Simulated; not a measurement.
# TlI: from bands to localised orbitals, part 3 of 4

Aim: build maximally localised Wannier functions for TlI from several sets of trial orbitals, and check spreads and centres, and how well the models interpolate the bands. Plan: PBE, anion s p, 4×4×4; PBE, anion s p, 4×4×2; PBE, anion s p, 6×6×4; PBE, anion p, 4×4×4; PBE, all s p, disentangled, 4×4×4; PBE, cation s and anion p, disentangled, 4×4×4; r2SCAN, anion s p, 4×4×4; r2SCAN, all s p, disentangled, 4×4×4; r2SCAN, cation s and anion p, disentangled, 4×4×4 (level, trial orbitals, Wannier mesh).

Plane waves, PAW; no spin-orbit coupling unless a run is so named. Earlier steps stand in the parts before.

## 7. PBE, cation s and anion p, disentangled, 4×4×4

input.yaml

```yaml
crystal:
  lattice:
    - [2.2872052395, -6.4211158992, 0.0]
    - [2.2872052395, 6.4211158992, 0.0]
    - [0.0, 0.0, 5.2016215219]
  atoms:
    - { symbol: Tl, position: [0.6039909166, 0.3960090834, 0.25] }
    - { symbol: Tl, position: [0.3960090834, 0.6039909166, 0.75] }
    - { symbol: I, position: [0.8624956118, 0.1375043882, 0.25] }
    - { symbol: I, position: [0.1375043882, 0.8624956118, 0.75] }
kpoints:
  mp_grid: { grid: [6, 6, 4] }
  band_path:
    path:
      - [[0.0, 0.0, 0.0], [-0.5, 0.5, 0.0], [-0.2817197141843, 0.7182802858157, 0.0]]
      - [[0.2817197141843, 0.2817197141843, 0.0], [0.0, 0.0, 0.0], [0.0, 0.0, 0.5], [0.2817197141843, 0.2817197141843, 0.5]]
      - [[-0.2817197141843, 0.7182802858157, 0.5], [-0.5, 0.5, 0.5], [-0.5, 0.5, 0.0]]
      - [[0.0, 0.0, 0.0], [-1.952594602663e-17, 0.5, 0.0], [-1.952594602663e-17, 0.5, 0.5], [0.0, 0.0, 0.5], [-0.5, 0.5, 0.5]]
    npoints: 10
hamiltonian:
  xc: pbe
scf:
  occupations: { method: fixed }
  n_extra_bands: 8
output:
  forces: false
  stress: false
  eigenvalues: true
  wannier:
    kmesh: [4, 4, 4]
    projections: [{ species: Tl, l: s, shell: 6 }, { species: I, l: p, shell: 5 }]
    minimise: true
    write_hr: true
    conv_tol: 1.0e-08
    max_iter: 3000
    disentanglement: { window: [-4.24, 20.1], frozen_window: [3.76, 8.0] }
```

Launch:

```sh
$ dft run input.yaml --threads 4 --pin off --max-ram 3686MiB --backend cpu --events-out ev --progress --plain --runs-dir out
```

Log:

```text
Warning: RAYON_NUM_THREADS=4 ignored (pool sized by the plan → 4); use --threads N
scf.n_extra_bands = 8 over 30 filled bands (N_el = 60.0): the run solves 38 bands
Engine: dft, aarch64-unknown-linux-gnu
Pseudopotentials: kind: paw
Pseudopotential: Tl, paw, valence charge 13, recommended cutoff 420 eV (normal), Tl.paw
Pseudopotential: I, paw, valence charge 17, recommended cutoff 420 eV (normal), I.paw
Functional definition: PBE
  parameter kappa = 0.804
  parameter beta = 0.06672455060314922
  exchange = pbe_x(kappa = kappa, mu = beta*pi^2/3)
  correlation = pbe_c(beta = beta)
Crystal: 4 atoms, lattice volume = 152.786 Å³
Basis set: ecut = 420 eV, 3019 PW (Γ)
Bands: 38, of which v1, the nominal top of the filled ones, is band 30 counted from 1 (29 counted from 0)
Symmetry: 8 space group operations
Space group: Cmcm (ITA 63), of the structure as read, at distance tolerance 5.3e-5 Å
k-points: 39 of 144
Non-local potential: Tl, projectors of the file, l = 0: 2, l = 1: 2, l = 2: 2, l = 3: 1
Non-local potential: I, projectors of the file, l = 0: 2, l = 1: 2, l = 2: 2, l = 3: 2
PAW form: soft (Blöchl's): semilocal exchange-correlation on the pseudo side does not see the compensation charge
PAW one-centre angular grid: Tl, 590 points (default); XC on 64 Gauss nodes
PAW one-centre angular grid: I, 590 points (default); XC on 64 Gauss nodes
Initial density: superposition of atomic densities (neutral atoms: chi_scale 0, normalization atom), corrected by the library's trained network
Initial wavefunctions: pseudopotential atomic-orbital guess
Functional: x = pbe(κ = 0.804, μ = 0.2195149727645171), c = pbe(β = 0.06672455060314922)
SCF iter   1: F=—  HF=-37916.694813 eV  |F-HF|=—  |Δ(HF+E_count)|=         —  Δρ=7.65e-4  dr2=1.52e-3  ethr=1.77e-3  ⟨swp⟩=5.4  Hψ=5062  notcnv=0  defer=230
preconditioner: auto → Resta (q_TF=auto, 2.335 Å⁻¹)  ε∞=3.4  [insulator: Δε(μ)=2.324 eV  Ē_g=12.239 eV  n_scr=30 (ndim 8)  ℏωp=19.0 eV  f_vac=0.033  ε∞_Penn≈3.4]
SCF iter   2: F=—  HF=-37916.691668 eV  |F-HF|=—  |Δ(HF+E_count)|=   3.15e-3  Δρ=4.37e-4  dr2=4.25e-4  ethr=2.53e-6  ⟨swp⟩=2.6  Hψ=3109  notcnv=0  defer=234
SCF iter   3: F=—  HF=-37916.691744 eV  |F-HF|=—  |Δ(HF+E_count)|=   7.60e-5  Δρ=1.90e-4  dr2=6.75e-5  ethr=7.08e-7  ⟨swp⟩=3.0  Hψ=2461  notcnv=0  defer=234
SCF iter   4: F=—  HF=-37916.691787 eV  |F-HF|=—  |Δ(HF+E_count)|=   4.31e-5  Δρ=5.92e-5  dr2=9.10e-6  ethr=1.12e-7  ⟨swp⟩=2.0  Hψ=1871  notcnv=0  defer=226
SCF iter   5: F=—  HF=-37916.691792 eV  |F-HF|=—  |Δ(HF+E_count)|=   5.44e-6  Δρ=2.11e-5  dr2=7.53e-7  ethr=1.52e-8  ⟨swp⟩=2.5  Hψ=2099  notcnv=0  defer=231
SCF iter   6: F=-37916.691792 eV  HF=-37916.691792 eV  |F-HF|=3.57e-8  |Δ(HF+E_count)|=   7.48e-8  Δρ=4.80e-6  dr2=3.34e-8  ethr=1.67e-10  ⟨swp⟩=10.7  Hψ=8247  notcnv=0
SCF 1 converged in 6 iterations: F = -37916.691792 eV  dr2 = 3.34e-8
NSCF: frozen V_eff on 114 k-points
NSCF: frozen V_eff on 25 k-points
the Wannier pass solved 25 of the 64 points of its mesh, and has the states at the others by symmetry: states obtained by the crystal's operations at points that were solved too leave a residual of 3.08e-13 eV (read by the count's bands and the next), within 1.67e-5 eV
NSCF: frozen V_eff on 25 k-points
the Wannier pass solved 25 of the 64 points of its mesh, and has the states at the others by symmetry: states obtained by the crystal's operations at points that were solved too leave a residual of 3.10e-13 eV (read by the count's bands and the next), within 1.67e-5 eV
NSCF: frozen V_eff on 25 k-points
the Wannier pass solved 25 of the 64 points of its mesh, and has the states at the others by symmetry: states obtained by the crystal's operations at points that were solved too leave a residual of 3.88e-13 eV (read by the count's bands and the next), within 1.67e-5 eV
NSCF: frozen V_eff on 25 k-points
the Wannier pass solved 25 of the 64 points of its mesh, and has the states at the others by symmetry: states obtained by the crystal's operations at points that were solved too leave a residual of 4.25e-13 eV (read by the count's bands and the next), within 1.67e-5 eV
SCF converged after 6 iterations
Free energy (F): -37916.691792 eV
Harris-Foulkes:  -37916.691792 eV  (|F-HF|=3.57e-8)
Internal energy: -37916.691792 eV  (E = F + TS)
E sigma→0 (E₀):  -37916.691792 eV
Fermi energy:    5.762769 eV
--- Per-component energies (eV) ---
  E_band       = -809.779404
  E_kinetic    = 1041.129532
  E_local      = -5950.065520  (includes V_loc(G=0)·N_el)
  E_nonlocal   = 453.959799
  E_hartree    = 2779.521152
  E_xc         = -718.389009
  E_vxc        = -541.724900  (∫ρ·V_xc dr)
  E_paw        = -29956.750241  (= ΣΔE_a)
  E_vpaw       = -1372.114652  (= ΣTr[D̂ρ^β])
  E_aug_tail   = 0.000068  (compensation charges beyond the density's cutoff)
  E_ewald      = -5566.097573
  E_smearing   = -0.000000  (= −TS)
  E_closure    = 0.000000  (closes the sum)
  Σ components = -37916.691792   (vs F -37916.691792, Δ=0.00e0)
--- Band table (eV; the first three rows and the last of 39) ---
  k-point 0: bands = ["-37.9850", "-37.9849", "-37.9832", "-37.9828", "-37.9824", "-37.9823", "-37.9766", "-37.9765", "-37.9763", "-37.9762", "-5.9819", "-5.6427", "-4.4223", "-4.3759", "-4.3287", "-4.3175", "-4.3118", "-4.2911", "-4.2861", "-4.2788", "-4.2126", "-4.1195", "1.3410", "1.8970", "3.0590", "3.4942", "4.6200", "4.6814", "4.7017", "5.0991", "10.4278", "10.5863", "10.8029", "10.9813", "11.6251", "12.0615", "12.2336", "12.6593"]
  k-point 1: bands = ["-37.9850", "-37.9849", "-37.9831", "-37.9829", "-37.9824", "-37.9824", "-37.9765", "-37.9765", "-37.9763", "-37.9762", "-5.8789", "-5.6321", "-4.4086", "-4.3743", "-4.3434", "-4.3329", "-4.3038", "-4.2867", "-4.2840", "-4.2776", "-4.2363", "-4.1744", "1.0679", "1.1948", "3.1812", "4.3203", "4.7903", "4.8622", "5.0153", "5.2321", "9.3099", "10.1055", "10.1449", "10.6198", "11.0393", "11.6648", "12.2146", "13.5865"]
  k-point 2: bands = ["-37.9849", "-37.9849", "-37.9830", "-37.9830", "-37.9824", "-37.9824", "-37.9765", "-37.9765", "-37.9762", "-37.9762", "-5.6947", "-5.6947", "-4.3816", "-4.3816", "-4.3504", "-4.3504", "-4.2826", "-4.2826", "-4.2758", "-4.2758", "-4.2636", "-4.2636", "0.7930", "0.7930", "3.7898", "3.7898", "5.0134", "5.0134", "5.7628", "5.7628", "8.7604", "8.7604", "9.7319", "9.7319", "11.4748", "11.4748", "13.9887", "13.9887"]
  k-point 38: bands = ["-37.9849", "-37.9849", "-37.9830", "-37.9830", "-37.9824", "-37.9824", "-37.9765", "-37.9765", "-37.9762", "-37.9762", "-5.6453", "-5.6453", "-4.3725", "-4.3725", "-4.3400", "-4.3400", "-4.3185", "-4.3185", "-4.2848", "-4.2848", "-4.2818", "-4.2818", "0.3790", "0.3790", "4.9393", "4.9393", "5.1056", "5.1056", "5.7111", "5.7111", "8.1377", "8.1377", "10.1872", "10.1872", "10.5040", "10.5040", "13.8577", "13.8577"]
Wannier search: line search 1 of at most 3000: gauge-dependent spread (as the search counts it) 1.4979174 Å², largest recent change 3.4e0 Å² and fall left 1.4e-2 Å² against conv_tol 1.0e-8 Å², 0 stops escaped
```

Run time: 52 s. Hardware: 4 threads of Arm Neoverse N1, shared host; peak memory 0.61 GiB.

The windows are typed on the program's own energy scale, on which the last band filled by count tops at 5.85 eV.

The head of wannier.spreads.toml:

```toml
omega_i_ang2 = 29.80403373164694
omega_d_ang2 = 0.10723203448760849
omega_od_ang2 = 1.350111617725303
omega_total_ang2 = 31.261377383859852
least_projectability = -3.993116601264113e-16
b_vectors_match_mmn = true
n_iter = 9
converged = true
rejected_fitted_steps = 0
dis_converged = true
dis_n_iter = 65
dis_n_moved = 2
dis_level_miss = 0.01284045533215318
```

The functions (centres in Å, on-site energies from the top of the filled bands):

| n | x | y | z | spread (Å²) | on-site (eV) | nearest atoms | distance (Å) |
| --- | --- | --- | --- | --- | --- | --- | --- |
| 1 | 0.000 | 0.000 | 0.000 | 3.403 | 4.017 | I3 I4 | 2.19 |
| 2 | 4.574 | 0.000 | 2.601 | 3.403 | 4.017 | I3 I4 | 2.19 |
| 3 | 2.287 | -4.633 | 1.300 | 4.220 | -0.915 | I3 | 0.02 |
| 4 | 2.287 | -4.729 | 1.300 | 3.898 | -1.252 | I3 | 0.07 |
| 5 | 2.287 | -4.313 | 1.300 | 4.110 | -0.773 | I3 | 0.34 |
| 6 | 2.287 | 4.633 | 3.901 | 4.220 | -0.915 | I4 | 0.02 |
| 7 | 2.287 | 4.729 | 3.901 | 3.898 | -1.252 | I4 | 0.07 |
| 8 | 2.287 | 4.313 | 3.901 | 4.110 | -0.773 | I4 | 0.34 |

The largest hoppings ⟨m, 0|H|n, R⟩, one of each Hermitian pair (signs follow the phases of the functions):

| m | n | R | distance (Å) | t (eV) |
| --- | --- | --- | --- | --- |
| 3 | 1 | 1 0 0 | 2.21 | 1.032 |
| 2 | 6 | 1 0 0 | 2.21 | 1.032 |
| 2 | 3 | 0 1 0 | 2.21 | -1.032 |
| 6 | 1 | 0 1 1 | 2.21 | -1.032 |
| 8 | 1 | 0 1 1 | 2.48 | -0.995 |
| 2 | 5 | 0 1 0 | 2.48 | 0.995 |
| 2 | 8 | 1 0 0 | 2.48 | -0.995 |
| 5 | 1 | 1 0 0 | 2.48 | 0.995 |

Interpolated bands at the corners of the path, eV from the top of the filled bands:

| point | e1 | e2 | e3 | e4 | e5 | e6 | e7 | e8 |
| --- | --- | --- | --- | --- | --- | --- | --- | --- |
| Γ | -2.81 | -2.34 | -1.23 | -1.17 | -1.15 | -0.75 | 1.97 | 6.49 |
| Y | -1.84 | -1.77 | -1.64 | -0.79 | -0.76 | -0.39 | 1.43 | 7.24 |
| C_0 | -1.85 | -1.28 | -1.10 | -0.95 | -0.64 | -0.41 | 4.84 | 8.17 |
| Σ_0 | -1.85 | -1.28 | -1.10 | -0.95 | -0.64 | -0.41 | 4.84 | 8.17 |
| Γ | -2.81 | -2.34 | -1.23 | -1.17 | -1.15 | -0.75 | 1.97 | 6.49 |
| Z | -2.06 | -2.06 | -0.84 | -0.84 | -0.09 | -0.09 | 3.73 | 3.73 |
| A_0 | -2.69 | -2.69 | -1.72 | -1.72 | -0.95 | -0.95 | 6.06 | 6.06 |
| E_0 | -2.69 | -2.69 | -1.72 | -1.72 | -0.95 | -0.95 | 6.06 | 6.06 |
| T | -0.91 | -0.91 | -0.74 | -0.74 | -0.14 | -0.14 | 2.21 | 2.21 |
| Y | -1.84 | -1.77 | -1.64 | -0.79 | -0.76 | -0.39 | 1.43 | 7.24 |
| Γ | -2.81 | -2.34 | -1.23 | -1.17 | -1.15 | -0.75 | 1.97 | 6.49 |
| S | -1.65 | -1.32 | -1.20 | -1.00 | -0.85 | -0.32 | 5.26 | 8.21 |
| R | -2.56 | -2.56 | -2.27 | -2.27 | -0.86 | -0.86 | 6.41 | 6.41 |
| Z | -2.06 | -2.06 | -0.84 | -0.84 | -0.09 | -0.09 | 3.73 | 3.73 |
| T | -0.91 | -0.91 | -0.74 | -0.74 | -0.14 | -0.14 | 2.21 | 2.21 |

Along the path each interpolated band stays within 0.16, 0.16, 0.03, 0.03, 0.11, 0.15, 2.61, 0.89 eV of the nearest computed level, from the lowest band up; bands outside the frozen window needn't match, and between the mesh's points a coarse mesh lets the others stray too.

Misses of an eV or more mean that the model does not follow those bands.

The least projectability is 0.00: some state is hardly reached by the trial orbitals.

## 8. r2SCAN, anion s p, 4×4×4

Edit input.yaml of step 7 so:

```diff
@@ -20,6 +20,6 @@
 hamiltonian:
-  xc: pbe
+  xc: r2scan
 scf:
   occupations: { method: fixed }
-  n_extra_bands: 8
+  n_extra_bands: 6
 output:
@@ -30,3 +30,3 @@
     kmesh: [4, 4, 4]
-    projections: [{ species: Tl, l: s, shell: 6 }, { species: I, l: p, shell: 5 }]
+    projections: [{ species: I, l: s, shell: 5 }, { species: I, l: p, shell: 5 }]
     minimise: true
@@ -35,2 +35 @@
     max_iter: 3000
-    disentanglement: { window: [-4.24, 20.1], frozen_window: [3.76, 8.0] }
```

Launch:

```sh
$ dft run input.yaml --threads 4 --pin off --max-ram 3686MiB --backend cpu --events-out ev --progress --plain --runs-dir out
```

Log, shortened:

```text
Warning: RAYON_NUM_THREADS=4 ignored (pool sized by the plan → 4); use --threads N
scf.n_extra_bands = 6 over 30 filled bands (N_el = 60.0): the run solves 36 bands
[...]
[... 1 set-up line as earlier in the session ...]
Pseudopotential: Tl, paw, valence charge 13, recommended cutoff 500 eV (meta_gga), Tl.paw
Pseudopotential: I, paw, valence charge 17, recommended cutoff 500 eV (meta_gga), I.paw
Functional definition: r2SCAN
[...]
Crystal: 4 atoms, lattice volume = 152.786 Å³
[...]
SCF converged after 6 iterations
Free energy (F): -37976.215959 eV
[...]
E sigma→0 (E₀):  -37976.215959 eV
Fermi energy:    5.492697 eV
[...]
--- Band table (eV; the first three rows and the last of 39) ---
[...]
Wannier search: line search 1 of at most 3000: gauge-dependent spread (as the search counts it) 3.9075994 Å², largest recent change 3.5e-1 Å² and fall left 1.7e-2 Å² against conv_tol 1.0e-8 Å², 0 stops escaped
```

Run time: 31 s. Hardware: 4 threads of Arm Neoverse N1, shared host; peak memory 0.93 GiB.

wannier.win names the bands that the functions span: 11-12, 25-30 (counted from 1; 30 are filled).

The head of wannier.spreads.toml:

```toml
omega_i_ang2 = 25.94344410549496
omega_d_ang2 = 0.025683681597717927
omega_od_ang2 = 2.225675136531699
omega_total_ang2 = 28.19480292362438
least_projectability = 0.42650419763491965
b_vectors_match_mmn = true
n_iter = 45
converged = true
rejected_fitted_steps = 2
```

The functions (centres in Å, on-site energies from the top of the filled bands):

| n | x | y | z | spread (Å²) | on-site (eV) | nearest atoms | distance (Å) |
| --- | --- | --- | --- | --- | --- | --- | --- |
| 1 | 2.287 | -4.801 | 0.827 | 3.699 | -3.713 | I3 | 0.49 |
| 2 | 1.830 | 4.842 | 4.127 | 3.437 | -4.269 | I4 | 0.54 |
| 3 | 2.744 | -4.842 | 1.526 | 3.437 | -4.268 | I3 | 0.54 |
| 4 | 1.830 | -4.842 | 1.526 | 3.437 | -4.269 | I3 | 0.54 |
| 5 | 2.287 | -3.952 | 1.311 | 3.525 | -3.703 | I3 | 0.70 |
| 6 | 2.287 | 4.801 | 3.428 | 3.699 | -3.713 | I4 | 0.49 |
| 7 | 2.744 | 4.842 | 4.127 | 3.437 | -4.269 | I4 | 0.54 |
| 8 | 2.287 | 3.952 | 3.911 | 3.525 | -3.703 | I4 | 0.70 |

Along the path each interpolated band stays within 0.00, 0.00, 0.04, 0.04, 0.02, 0.03, 0.05, 0.05 eV of the nearest computed level, from the lowest band up.

## 9. r2SCAN, all s p, disentangled, 4×4×4

Edit input.yaml of step 8 so:

```diff
@@ -23,3 +23,3 @@
   occupations: { method: fixed }
-  n_extra_bands: 6
+  n_extra_bands: 16
 output:
@@ -30,3 +30,7 @@
     kmesh: [4, 4, 4]
-    projections: [{ species: I, l: s, shell: 5 }, { species: I, l: p, shell: 5 }]
+    projections:
+      - { species: I, l: s, shell: 5 }
+      - { species: I, l: p, shell: 5 }
+      - { species: Tl, l: s, shell: 6 }
+      - { species: Tl, l: p, shell: 6 }
     minimise: true
@@ -35 +39,2 @@
     max_iter: 3000
+    disentanglement: { window: [-20.51, 24.22], frozen_window: [-2.51, 9.72] }
```

Launch:

```sh
$ dft run input.yaml --threads 4 --pin off --max-ram 3686MiB --backend cpu --events-out ev --progress --plain --runs-dir out
```

Log, shortened:

```text
Warning: RAYON_NUM_THREADS=4 ignored (pool sized by the plan → 4); use --threads N
scf.n_extra_bands = 16 over 30 filled bands (N_el = 60.0): the run solves 46 bands
[...]
[... 4 set-up lines as earlier in the session ...]
[...]
Crystal: 4 atoms, lattice volume = 152.786 Å³
[...]
SCF converged after 6 iterations
Free energy (F): -37976.215959 eV
[...]
E sigma→0 (E₀):  -37976.215959 eV
Fermi energy:    5.492639 eV
[...]
--- Band table (eV; the first three rows and the last of 39) ---
[...]
Wannier search: line search 1 of at most 3000: gauge-dependent spread (as the search counts it) 93.1804143 Å², largest recent change 3.1e1 Å² and fall left 1.7e1 Å² against conv_tol 1.0e-8 Å², 0 stops escaped
```

It took 93 s on 4 threads of Arm Neoverse N1, shared host; peak memory 1 GiB.

The windows are typed on the program's own energy scale, on which the last band filled by count tops at 5.59 eV.

The head of wannier.spreads.toml:

```toml
omega_i_ang2 = 32.53455970650157
omega_d_ang2 = 0.009373322465112162
omega_od_ang2 = 3.6169810810321894
omega_total_ang2 = 36.16091410999887
least_projectability = 4.2051652197429116e-6
b_vectors_match_mmn = true
n_iter = 45
converged = true
rejected_fitted_steps = 4
dis_converged = true
dis_n_iter = 263
dis_n_moved = 2
dis_level_miss = 0.014330995900051918
```

The functions (centres in Å, on-site energies from the top of the filled bands):

| n | x | y | z | spread (Å²) | on-site (eV) | nearest atoms | distance (Å) |
| --- | --- | --- | --- | --- | --- | --- | --- |
| 1 | 2.287 | -8.162 | -1.300 | 1.918 | -0.578 | I4 | 0.03 |
| 2 | 2.287 | 8.162 | 1.300 | 1.918 | -0.578 | I3 | 0.03 |
| 3 | 2.287 | -4.661 | 1.300 | 1.967 | -0.653 | I3 | 0.01 |
| 4 | 2.287 | -3.325 | -1.300 | 2.525 | 7.373 | I4 I4 | 2.77 |
| 5 | 2.287 | -4.724 | 1.300 | 1.995 | -0.649 | I3 | 0.07 |
| 6 | 2.287 | 4.661 | 3.901 | 1.967 | -0.653 | I4 | 0.01 |
| 7 | 2.287 | 3.325 | 1.300 | 2.525 | 7.373 | I3 I3 | 2.77 |
| 8 | 2.287 | 4.724 | 3.901 | 1.995 | -0.649 | I4 | 0.07 |
| 9 | 1.664 | -0.858 | 1.300 | 2.398 | 2.453 | Tl1 | 0.79 |
| 10 | 2.910 | 0.858 | 3.901 | 2.398 | 2.453 | Tl2 | 0.79 |
| 11 | 2.287 | -1.701 | 0.723 | 2.440 | 2.384 | Tl1 | 0.68 |
| 12 | 2.910 | -0.858 | 1.300 | 2.398 | 2.453 | Tl1 | 0.79 |
| 13 | 2.287 | -1.701 | 1.878 | 2.440 | 2.384 | Tl1 | 0.68 |
| 14 | 2.287 | 1.701 | 3.324 | 2.440 | 2.384 | Tl2 | 0.68 |
| 15 | 1.664 | 0.858 | 3.901 | 2.398 | 2.453 | Tl2 | 0.79 |
| 16 | 2.287 | 1.701 | 4.478 | 2.440 | 2.384 | Tl2 | 0.68 |

Along the path each interpolated band stays within 0.02, 0.01, 0.02, 0.01, 0.01, 0.01, 0.02, 0.04, 0.17, 0.22, 0.36, 0.41 and so on, 1.37 at most for the rest, eV of the nearest computed level, from the lowest band up; bands outside the frozen window needn't match, and between the mesh's points a coarse mesh lets the others stray too.

Misses of an eV or more mean that the model does not follow those bands.

The least projectability is 0.00: some state is hardly reached by the trial orbitals.

## 10. r2SCAN, cation s and anion p, disentangled, 4×4×4

Edit input.yaml of step 9 so:

```diff
@@ -23,3 +23,3 @@
   occupations: { method: fixed }
-  n_extra_bands: 16
+  n_extra_bands: 8
 output:
@@ -30,7 +30,3 @@
     kmesh: [4, 4, 4]
-    projections:
-      - { species: I, l: s, shell: 5 }
-      - { species: I, l: p, shell: 5 }
-      - { species: Tl, l: s, shell: 6 }
-      - { species: Tl, l: p, shell: 6 }
+    projections: [{ species: Tl, l: s, shell: 6 }, { species: I, l: p, shell: 5 }]
     minimise: true
@@ -39,2 +35,2 @@
     max_iter: 3000
-    disentanglement: { window: [-20.51, 24.22], frozen_window: [-2.51, 9.72] }
+    disentanglement: { window: [-4.51, 20.22], frozen_window: [3.49, 8.12] }
```

Launch:

```sh
$ dft run input.yaml --threads 4 --pin off --max-ram 3686MiB --backend cpu --events-out ev --progress --plain --runs-dir out
```

Log, shortened:

```text
Warning: RAYON_NUM_THREADS=4 ignored (pool sized by the plan → 4); use --threads N
scf.n_extra_bands = 8 over 30 filled bands (N_el = 60.0): the run solves 38 bands
[...]
[... 4 set-up lines as earlier in the session ...]
[...]
Crystal: 4 atoms, lattice volume = 152.786 Å³
[...]
SCF converged after 6 iterations
Free energy (F): -37976.215959 eV
[...]
E sigma→0 (E₀):  -37976.215959 eV
Fermi energy:    5.492687 eV
[...]
--- Band table (eV; the first three rows and the last of 39) ---
[...]
Wannier search: line search 1 of at most 3000: gauge-dependent spread (as the search counts it) 1.8662997 Å², largest recent change 3.1e0 Å² and fall left 1.5e-2 Å² against conv_tol 1.0e-8 Å², 0 stops escaped
```

Wall time 86 s (4 threads of Arm Neoverse N1, shared host); peak memory 0.95 GiB.

The windows are typed on the program's own energy scale, on which the last band filled by count tops at 5.59 eV.

The head of wannier.spreads.toml:

```toml
omega_i_ang2 = 29.76971659840376
omega_d_ang2 = 0.12530317676767758
omega_od_ang2 = 1.690382523833933
omega_total_ang2 = 31.58540229900537
least_projectability = -1.7436681438998125e-16
b_vectors_match_mmn = true
n_iter = 9
converged = true
rejected_fitted_steps = 0
dis_converged = true
dis_n_iter = 73
dis_n_moved = 2
dis_level_miss = 0.013108387344288324
```

The functions (centres in Å, on-site energies from the top of the filled bands):

| n | x | y | z | spread (Å²) | on-site (eV) | nearest atoms | distance (Å) |
| --- | --- | --- | --- | --- | --- | --- | --- |
| 1 | 0.000 | 0.000 | 0.000 | 3.655 | 3.943 | I3 I4 | 2.19 |
| 2 | 4.574 | 0.000 | 2.601 | 3.655 | 3.943 | I3 I4 | 2.19 |
| 3 | 2.287 | -4.633 | 1.300 | 4.195 | -0.961 | I3 | 0.02 |
| 4 | 2.287 | -4.724 | 1.300 | 3.808 | -1.290 | I3 | 0.07 |
| 5 | 2.287 | -4.352 | 1.300 | 4.135 | -0.894 | I3 | 0.30 |
| 6 | 2.287 | 4.633 | 3.901 | 4.195 | -0.961 | I4 | 0.02 |
| 7 | 2.287 | 4.724 | 3.901 | 3.808 | -1.290 | I4 | 0.07 |
| 8 | 2.287 | 4.352 | 3.901 | 4.135 | -0.894 | I4 | 0.30 |

Along the path each interpolated band stays within 0.18, 0.18, 0.04, 0.04, 0.13, 0.16, 2.53, 0.93 eV of the nearest computed level, from the lowest band up; bands outside the frozen window needn't match, and between the mesh's points a coarse mesh lets the others stray too.

Misses of an eV or more mean that the model does not follow those bands.

The least projectability is 0.00: some state is hardly reached by the trial orbitals.

## 11. All runs side by side

| run | functions | total spread (Å²) | invariant part (Å²) | mean spread (Å²) | largest miss of a band (eV) | time |
| --- | --- | --- | --- | --- | --- | --- |
| PBE, anion s p, 4×4×4 | 8 | 28.424 | 26.188 | 3.553 | 0.07 | 14 s |
| PBE, anion s p, 4×4×2 | 8 | 19.711 | 17.686 | 2.464 | 2.09 | 12 s |
| PBE, anion s p, 6×6×4 | 8 | 29.682 | 27.560 | 3.710 | 0.04 | 18 s |
| PBE, anion p, 4×4×4 | 6 | 26.458 | 25.665 | 4.410 | 0.06 | 14 s |
| PBE, all s p, disentangled, 4×4×4 | 16 | 36.632 | 32.574 | 2.289 | 1.63 | 56 s |
| PBE, cation s and anion p, disentangled, 4×4×4 | 8 | 31.261 | 29.804 | 3.908 | 2.61 | 52 s |
| r2SCAN, anion s p, 4×4×4 | 8 | 28.195 | 25.943 | 3.524 | 0.05 | 31 s |
| r2SCAN, all s p, disentangled, 4×4×4 | 16 | 36.161 | 32.535 | 2.260 | 1.37 | 93 s |
| r2SCAN, cation s and anion p, disentangled, 4×4×4 | 8 | 31.585 | 29.770 | 3.948 | 2.53 | 86 s |

(Part 3 of 4 ends here.)
